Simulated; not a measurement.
Ge2W: the effect of functional

Ge2W:

```
W Ge
1.0
    -1.68184    1.68184    4.14990
     1.68184   -1.68184    4.14990
     1.68184    1.68184   -4.14990
W Ge
1 2
Cartesian
  0.0000 0.0000 0.0000
  0.0000 0.0000 5.5335
  0.0000 0.0000 2.7663
```

The cell isn't the ideal one: volume scaled by 1.04.

Alike in all runs:

```yaml
Program: an electronic-structure code
Task: single point
Potentials_or_basis: all-electron LAPW, scalar-relativistic
Basis_error_allowed: 0.002 eV/atom
k_mesh: 11 × 11 × 11
Occupations: fermi-dirac, width 0.05 eV
Spin: no spin polarisation
```

**Question.** One run gave: pressure -12.2 GPa; largest force 0.71 eV/Å. Which functional did it use?
A. LDA
B. r2SCAN
C. PBEsol

**Answer.** A.

```csv
functional,cutoff,pressure (GPa),largest force (eV/Å)
LDA,238 eV (chosen from the basis error),-12.2,0.71
PBEsol,237 eV (chosen from the basis error),-8.7,0.66
r2SCAN,237 eV (chosen from the basis error),-7.5,0.74
```

Caveats: the cell's inner coordinates are idealised or old, which leaves forces on the atoms.

Timing: 3 timed runs behind this (inputs of 3 atoms) took 39 to 48 s of wall time each, on 2 threads of Arm Neoverse V1 or Arm Neoverse V2. The hosts were shared with other jobs. The program was a development build.
